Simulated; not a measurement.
# AlInSb2: rattled cells

This session takes AlInSb2 and sets out to compute energies and forces of randomly disturbed cells.

Program: an electronic-structure code. Level of theory: DFT LDA, scalar-relativistic, plane waves, PAW. These are calculated values, not measurements.

## 1. The structure to begin with

Symmetry: P-4m2, No. 115, tetragonal system. The conventional cell has a = 4.506 Å, b = 4.506 Å, c = 6.349 Å, α = 90.00°, β = 90.00°, γ = 90.00°. Al (site symmetry -4m2) is surrounded by 4 Sb at 2.70 Å. In (site symmetry -4m2) has 4 Sb at 2.82 Å as nearest neighbours. Sb (site symmetry 2mm) is surrounded by 2 Al at 2.70 Å and 2 In at 2.82 Å.

Coordinates:

```cif
data_structure
_symmetry_space_group_name_H-M 'P 1'
_symmetry_Int_Tables_number 1
_cell_length_a 4.5062
_cell_length_b 4.5062
_cell_length_c 6.3488
_cell_angle_alpha 90.000
_cell_angle_beta 90.000
_cell_angle_gamma 90.000
_cell_volume 128.92
loop_
_atom_site_label
_atom_site_type_symbol
_atom_site_fract_x
_atom_site_fract_y
_atom_site_fract_z
_atom_site_occupancy
Al1 Al 0.00000 0.00000 0.00000 1
In1 In 0.50000 0.50000 0.50000 1
Sb1 Sb 0.00000 0.50000 0.23337 1
Sb2 Sb 0.50000 0.00000 0.76663 1
```

It goes back to an entry of the Materials Project, which need not be the stable form.

No relaxation comes first: the listed cell is the starting point.

## 2. Zero of energy

The reference gives a free energy of -18641.9760 eV, pressure -2.08 GPa, largest force 0.026 eV/Å and gap on the mesh 0.25 eV. It was computed beforehand with the settings of the runs below.

## 3. Next: rattled cells

All atoms are moved at random with no net shift, in some cells together with a random strain.

## 4. At rms move = 0.048 Å

input.yaml reads:

```yaml
crystal:
  lattice:
    - [4.8621257587, -0.0283991364, -0.2249732945]
    - [-0.0283991364, 4.6983479034, 0.0238681103]
    - [-0.3169691863, 0.033628238, 6.5327679239]
  atoms:
    - { symbol: Al, position: [0.0124365444, -0.0008052978, -0.0065587314] }
    - { symbol: In, position: [0.498024908, 0.4956540482, 0.5037362527] }
    - { symbol: Sb, position: [-0.0019238979, 0.5074734143, 0.2368631024] }
    - { symbol: Sb, position: [0.4914624455, -0.0023221647, 0.7659593763] }
basis:
  ecutwfc: 420
kpoints:
  mp_grid: { grid: [4, 4, 2] }
hamiltonian:
  xc: lda
scf:
  occupations: { method: gaussian, width: 0.03 }
output:
  forces: true
  stress: true
  eigenvalues: true
```

The run is started by

```
$ dft run input.yaml --threads 1 --pin off --max-ram 2560MiB --backend cpu --events-out ev --progress --plain --runs-dir out
```

What it wrote, cut to the lines that bear on the results:

```text
Warning: RAYON_NUM_THREADS=1 ignored (pool sized by the plan → 1); use --threads N
[...]
Pseudopotentials: kind: paw
Pseudopotential: Al, paw, valence charge 3, recommended cutoff 420 eV (normal), Al.paw
Pseudopotential: In, paw, valence charge 13, recommended cutoff 420 eV (normal), In.paw
Pseudopotential: Sb, paw, valence charge 15, recommended cutoff 420 eV (normal), Sb.paw
Functional definition: SPW92
[...]
Crystal: 4 atoms, lattice volume = 148.890 Å³
Basis set: ecut = 420 eV, 2895 PW (Γ)
Bands: 28, of which v1, the nominal top of the filled ones, is band 23 counted from 1 (22 counted from 0)
Symmetry: 1 space group operations
Space group: P1 (ITA 1), of the structure as read, at distance tolerance 5.3e-5 Å
k-points: 20 of 32 (time reversal used)
[...]
SCF iter   1: F=—  HF=-18641.327097 eV  |F-HF|=—  |Δ(HF+E_count)|=         —  Δρ=5.49e-3  dr2=2.68e-2  ethr=1.77e-3  ⟨swp⟩=7.6  Hψ=2653  notcnv=0
[...]
SCF iter   7: F=-18641.315014 eV  HF=-18641.315014 eV  |F-HF|=3.33e-8  |Δ(HF+E_count)|=   2.93e-7  Δρ=7.02e-6  dr2=5.59e-8  ethr=2.17e-10  ⟨swp⟩=8.3  Hψ=2859  notcnv=0
[...]
SCF converged after 7 iterations
Free energy (F): -18641.315014 eV
[...]
E sigma→0 (E₀):  -18641.314953 eV
Entropy (-TS):   -0.000121 eV (-0.030 meV/atom)
Fermi energy:    4.824281 eV
[...]
--- Forces (eV/Å), atoms counted from 1 ---
  atom   1  Al    -0.18509021     0.13943206     0.27359665
  atom   2  In     0.15386594     0.08395276    -0.10885864
  atom   3  Sb    -0.17387255    -0.18476607    -0.15554154
  atom   4  Sb     0.20509211    -0.03862011    -0.00921578
[...]
--- Stress (GPa, compression-positive) ---
       -6.674186       0.128461       2.208495
        0.128461      -5.146859      -0.428409
        2.208495      -0.428409      -5.345193
  P = ⅓ Tr σ = -5.7221 GPa (-57.221 kbar)
--- Band table (eV; the first three rows and the last of 20) ---
  k-point 0: bands = ["-23.4754", "-23.4720", "-23.4634", "-23.4608", "-23.4517", "-23.4093", "-23.4006", "-23.3889", "-23.3809", "-23.3782", "-9.4696", "-9.4286", "-9.4231", "-9.3927", "-9.3830", "-5.1594", "-3.6641", "-0.3367", "2.6964", "2.9568", "3.9420", "4.6045", "4.7800", "4.9019", [...]
[...]
```

It took 7.9 s on 1 thread of Arm Neoverse V1, shared host; peak memory 0.35 GiB.

## 5. rms move = 0.167 Å

input.yaml reads:

```yaml
crystal:
  lattice:
    - [4.4701026097, 0.0010438022, -0.0127789303]
    - [0.0010438022, 4.4784595339, 0.0073663647]
    - [-0.0180044799, 0.0103786125, 6.270789794]
  atoms:
    - { symbol: Al, position: [-0.0169669214, -0.0077220675, -0.0071927945] }
    - { symbol: In, position: [0.521914641, 0.5504378179, 0.5020041825] }
    - { symbol: Sb, position: [-0.0238765453, 0.4860340468, 0.2321470273] }
    - { symbol: Sb, position: [0.5189288258, -0.0287497972, 0.7730415847] }
basis:
  ecutwfc: 420
kpoints:
  mp_grid: { grid: [4, 4, 2] }
hamiltonian:
  xc: lda
scf:
  occupations: { method: gaussian, width: 0.03 }
output:
  forces: true
  stress: true
  eigenvalues: true
```

The run is started by

```
$ dft run input.yaml --threads 1 --pin off --max-ram 2560MiB --backend cpu --events-out ev --progress --plain --runs-dir out
```

What it wrote, cut to the lines that bear on the results:

```text
[...]
SCF converged after 7 iterations
Free energy (F): -18641.375347 eV
[...]
E sigma→0 (E₀):  -18641.375324 eV
Entropy (-TS):   -0.000046 eV (-0.012 meV/atom)
Fermi energy:    7.002375 eV
[...]
--- Forces (eV/Å), atoms counted from 1 ---
  atom   1  Al     1.26128835    -0.30393302     0.75345485
  atom   2  In    -1.08048440    -2.17083504    -0.82875083
  atom   3  Sb     1.23259001     0.24706270    -0.18524674
  atom   4  Sb    -1.41339886     2.22770269     0.26053494
[...]
--- Stress (GPa, compression-positive) ---
        0.881415      -0.399326       0.229655
       -0.399326       0.491461       3.535406
        0.229655       3.535406       1.654856
  P = ⅓ Tr σ = 1.0092 GPa (10.092 kbar)
--- Band table (eV; the first three rows and the last of 20) ---
  k-point 0: bands = ["-21.8346", "-21.8028", "-21.7619", "-21.7237", "-21.7169", "-21.7135", "-21.6922", "-21.6772", "-21.6559", "-21.6462", "-8.0831", "-8.0001", "-7.9153", "-7.8878", "-7.8597", "-4.2555", "-2.2635", "0.7413", "4.1900", "4.3598", "6.0523", "6.5960", "6.9493", "7.0555", [...]
[...]
```

It took 6.2 s on 1 thread of Arm Neoverse V1, shared host; peak memory 0.33 GiB.

## 6. rms move = 0.253 Å

input.yaml reads:

```yaml
crystal:
  lattice:
    - [4.50616554, 0.0, 0.0]
    - [0.0, 4.50616554, 0.0]
    - [0.0, 0.0, 6.34882299]
  atoms:
    - { symbol: Al, position: [-0.0697851913, -0.0324216958, -0.0192137219] }
    - { symbol: In, position: [0.5348420472, 0.5115518793, 0.525398971] }
    - { symbol: Sb, position: [0.0381297563, 0.4889879502, 0.2175256682] }
    - { symbol: Sb, position: [0.4968133878, 0.0318818663, 0.7762890827] }
basis:
  ecutwfc: 420
kpoints:
  mp_grid: { grid: [4, 4, 2] }
hamiltonian:
  xc: lda
scf:
  occupations: { method: gaussian, width: 0.03 }
output:
  forces: true
  stress: true
  eigenvalues: true
```

The run is started by

```
$ dft run input.yaml --threads 1 --pin off --max-ram 2560MiB --backend cpu --events-out ev --progress --plain --runs-dir out
```

What it wrote, cut to the lines that bear on the results:

```text
Warning: RAYON_NUM_THREADS=1 ignored (pool sized by the plan → 1); use --threads N
[...]
[... 5 set-up lines as earlier in the session ...]
[...]
Crystal: 4 atoms, lattice volume = 128.916 Å³
Basis set: ecut = 420 eV, 2501 PW (Γ)
Bands: 28, of which v1, the nominal top of the filled ones, is band 23 counted from 1 (22 counted from 0)
[... 1 set-up line as earlier in the session ...]
Space group: P1 (ITA 1), of the structure as read, at distance tolerance 5.1e-5 Å
k-points: 20 of 32 (time reversal used)
[...]
SCF iter   1: F=—  HF=-18641.237982 eV  |F-HF|=—  |Δ(HF+E_count)|=         —  Δρ=6.09e-3  dr2=2.85e-2  ethr=1.77e-3  ⟨swp⟩=7.8  Hψ=2704  notcnv=0
[...]
SCF iter   7: F=-18641.229276 eV  HF=-18641.229276 eV  |F-HF|=7.86e-9  |Δ(HF+E_count)|=   1.51e-7  Δρ=4.03e-6  dr2=2.63e-8  ethr=2.17e-10  ⟨swp⟩=9.4  Hψ=2790  notcnv=0
[...]
SCF converged after 7 iterations
Free energy (F): -18641.229276 eV
[...]
E sigma→0 (E₀):  -18641.228717 eV
Entropy (-TS):   -0.001118 eV (-0.279 meV/atom)
Fermi energy:    6.541779 eV
[...]
--- Forces (eV/Å), atoms counted from 1 ---
  atom   1  Al     2.91329467     0.24610148     1.96944714
  atom   2  In     0.29047204     0.65645540    -1.40366396
  atom   3  Sb    -0.46316620    -0.35708476     0.53655100
  atom   4  Sb    -2.74059784    -0.54547102    -1.10235596
[...]
--- Stress (GPa, compression-positive) ---
        0.821577      -0.766794       3.645231
       -0.766794      -0.797692      -2.108961
        3.645231      -2.108961      -1.368702
  P = ⅓ Tr σ = -0.4483 GPa (-4.483 kbar)
--- Band table (eV; the first three rows and the last of 20) ---
[... band rows left out ...]
[...]
```

It took 7.2 s on 1 thread of Arm Neoverse V1, shared host; peak memory 0.34 GiB.

## 7. rms move = 0.130 Å

input.yaml reads:

```yaml
crystal:
  lattice:
    - [4.5192121757, -0.038634872, 0.0151668008]
    - [-0.038634872, 4.4531779626, -0.0437853795]
    - [0.0213687963, -0.0616900603, 6.436660848]
  atoms:
    - { symbol: Al, position: [0.0155977446, 0.0247788272, 0.0055924618] }
    - { symbol: In, position: [0.4910421831, 0.4992054914, 0.489655168] }
    - { symbol: Sb, position: [0.0159061105, 0.4652721247, 0.2329722777] }
    - { symbol: Sb, position: [0.4774539618, 0.0107435567, 0.7717800926] }
basis:
  ecutwfc: 420
kpoints:
  mp_grid: { grid: [4, 4, 2] }
hamiltonian:
  xc: lda
scf:
  occupations: { method: gaussian, width: 0.03 }
output:
  forces: true
  stress: true
  eigenvalues: true
```

The run is started by

```
$ dft run input.yaml --threads 1 --pin off --max-ram 2560MiB --backend cpu --events-out ev --progress --plain --runs-dir out
```

What it wrote, cut to the lines that bear on the results:

```text
[...]
SCF converged after 7 iterations
Free energy (F): -18641.494373 eV
[...]
E sigma→0 (E₀):  -18641.494373 eV
Entropy (-TS):   -0.000000 eV (-0.000 meV/atom)
Fermi energy:    6.393698 eV
[...]
--- Forces (eV/Å), atoms counted from 1 ---
  atom   1  Al    -0.97106834    -2.09568905    -0.86594591
  atom   2  In     0.56456875     0.02183243     0.60969842
  atom   3  Sb    -0.70614438     2.18807821     0.72416207
  atom   4  Sb     1.11264595    -0.11422016    -0.46789674
[...]
--- Stress (GPa, compression-positive) ---
       -1.351235       0.301026      -0.342203
        0.301026       0.417564       2.924218
       -0.342203       2.924218      -1.279216
  P = ⅓ Tr σ = -0.7376 GPa (-7.376 kbar)
--- Band table (eV; the first three rows and the last of 20) ---
  k-point 0: bands = ["-22.1728", "-22.1548", "-22.1202", "-22.1066", "-22.1005", "-22.0058", "-21.9996", "-21.9846", "-21.9742", "-21.9634", "-8.2293", "-8.1602", "-8.1422", "-8.1056", "-8.0964", "-4.4719", "-2.5891", "0.4379", "3.9871", "4.1558", "5.9478", "6.1412", "6.3038", "6.4836", [...]
[...]
```

Run time: 6.7 s. Hardware: 1 thread of Arm Neoverse V1, shared host; peak memory 0.34 GiB.

## 8. Point rms move = 0.041 Å

input.yaml reads:

```yaml
crystal:
  lattice:
    - [4.4477880664, 0.1057991635, -0.0456048078]
    - [0.1057991635, 4.4614900163, 0.0341465251]
    - [-0.0642534877, 0.0481096936, 6.4199386737]
  atoms:
    - { symbol: Al, position: [-3.48973e-05, -0.0043127032, -0.0052050345] }
    - { symbol: In, position: [0.4909809638, 0.4963357617, 0.5004527364] }
    - { symbol: Sb, position: [0.0002134325, 0.5029236559, 0.2383544014] }
    - { symbol: Sb, position: [0.508840501, 0.0050532855, 0.7663978967] }
basis:
  ecutwfc: 420
kpoints:
  mp_grid: { grid: [4, 4, 2] }
hamiltonian:
  xc: lda
scf:
  occupations: { method: gaussian, width: 0.03 }
output:
  forces: true
  stress: true
  eigenvalues: true
```

The run is started by

```
$ dft run input.yaml --threads 1 --pin off --max-ram 2560MiB --backend cpu --events-out ev --progress --plain --runs-dir out
```

What it wrote, cut to the lines that bear on the results:

```text
Warning: RAYON_NUM_THREADS=1 ignored (pool sized by the plan → 1); use --threads N
[...]
[... 5 set-up lines as earlier in the session ...]
[...]
Crystal: 4 atoms, lattice volume = 127.303 Å³
Basis set: ecut = 420 eV, 2485 PW (Γ)
Bands: 28, of which v1, the nominal top of the filled ones, is band 23 counted from 1 (22 counted from 0)
[... 1 set-up line as earlier in the session ...]
Space group: P1 (ITA 1), of the structure as read, at distance tolerance 5.0e-5 Å
k-points: 20 of 32 (time reversal used)
[...]
SCF iter   1: F=—  HF=-18641.909617 eV  |F-HF|=—  |Δ(HF+E_count)|=         —  Δρ=5.87e-3  dr2=2.46e-2  ethr=1.77e-3  ⟨swp⟩=7.8  Hψ=2759  notcnv=0
[...]
SCF iter   7: F=-18641.900291 eV  HF=-18641.900291 eV  |F-HF|=2.09e-8  |Δ(HF+E_count)|=  3.35e-10  Δρ=3.17e-6  dr2=3.03e-8  ethr=2.17e-10  ⟨swp⟩=9.8  Hψ=2514  notcnv=0
[...]
SCF converged after 7 iterations
Free energy (F): -18641.900291 eV
[...]
E sigma→0 (E₀):  -18641.900291 eV
Entropy (-TS):   -0.000001 eV (-0.000 meV/atom)
Fermi energy:    6.697713 eV
[...]
--- Forces (eV/Å), atoms counted from 1 ---
  atom   1  Al     0.45344775     0.28000975     0.42086307
  atom   2  In     0.45192690     0.37193058     0.07396117
  atom   3  Sb    -0.43516854    -0.25785778    -0.37206948
  atom   4  Sb    -0.47021150    -0.39409385    -0.12277361
[...]
--- Stress (GPa, compression-positive) ---
       -0.151863      -0.852642       1.765589
       -0.852642      -1.538163      -1.254283
        1.765589      -1.254283      -2.152605
  P = ⅓ Tr σ = -1.2809 GPa (-12.809 kbar)
--- Band table (eV; the first three rows and the last of 20) ---
[... band rows left out ...]
[...]
```

Run time: 6.5 s. Hardware: 1 thread of Arm Neoverse V1, shared host; peak memory 0.33 GiB.

## 9. All points together

All points in order; energies are free energies above the reference cell:

```
rms move (Å)  ΔE (meV/atom)  largest force (eV/Å)  shortest distance (Å)  pressure (GPa)  gap on the mesh (eV)
       0.000            0.0                  0.03                   2.70            -2.1                  0.25
       0.041           18.9                  0.68                   2.60            -1.3                  0.16
       0.048          165.3                  0.36                   2.80            -5.7                  0.09
       0.130          120.4                  2.47                   2.42            -0.7                  0.18
       0.167          150.2                  2.65                   2.49             1.0                  0.11
       0.253          186.7                  3.53                   2.36            -0.4                  0.02
```

## 10. Results

| quantity | value |
| --- | --- |
| costliest cell | 186.7 meV/atom at an rms move of 0.253 Å |

**Reading.** Cutoff, mesh or smearing here differ from converged choices, so read the numbers with care. The cost runs from 18.9 to 186.7 meV/atom. Energy over the square of the rms move lies between 2.9 and 71.7 eV/Å² per atom; a harmonic solid under isotropic random moves would keep it roughly constant, while strain and close contacts change it. The gap on the mesh stays between 0.02 and 0.25 eV. Spin-orbit coupling is left out, which matters for the bands of Sb.
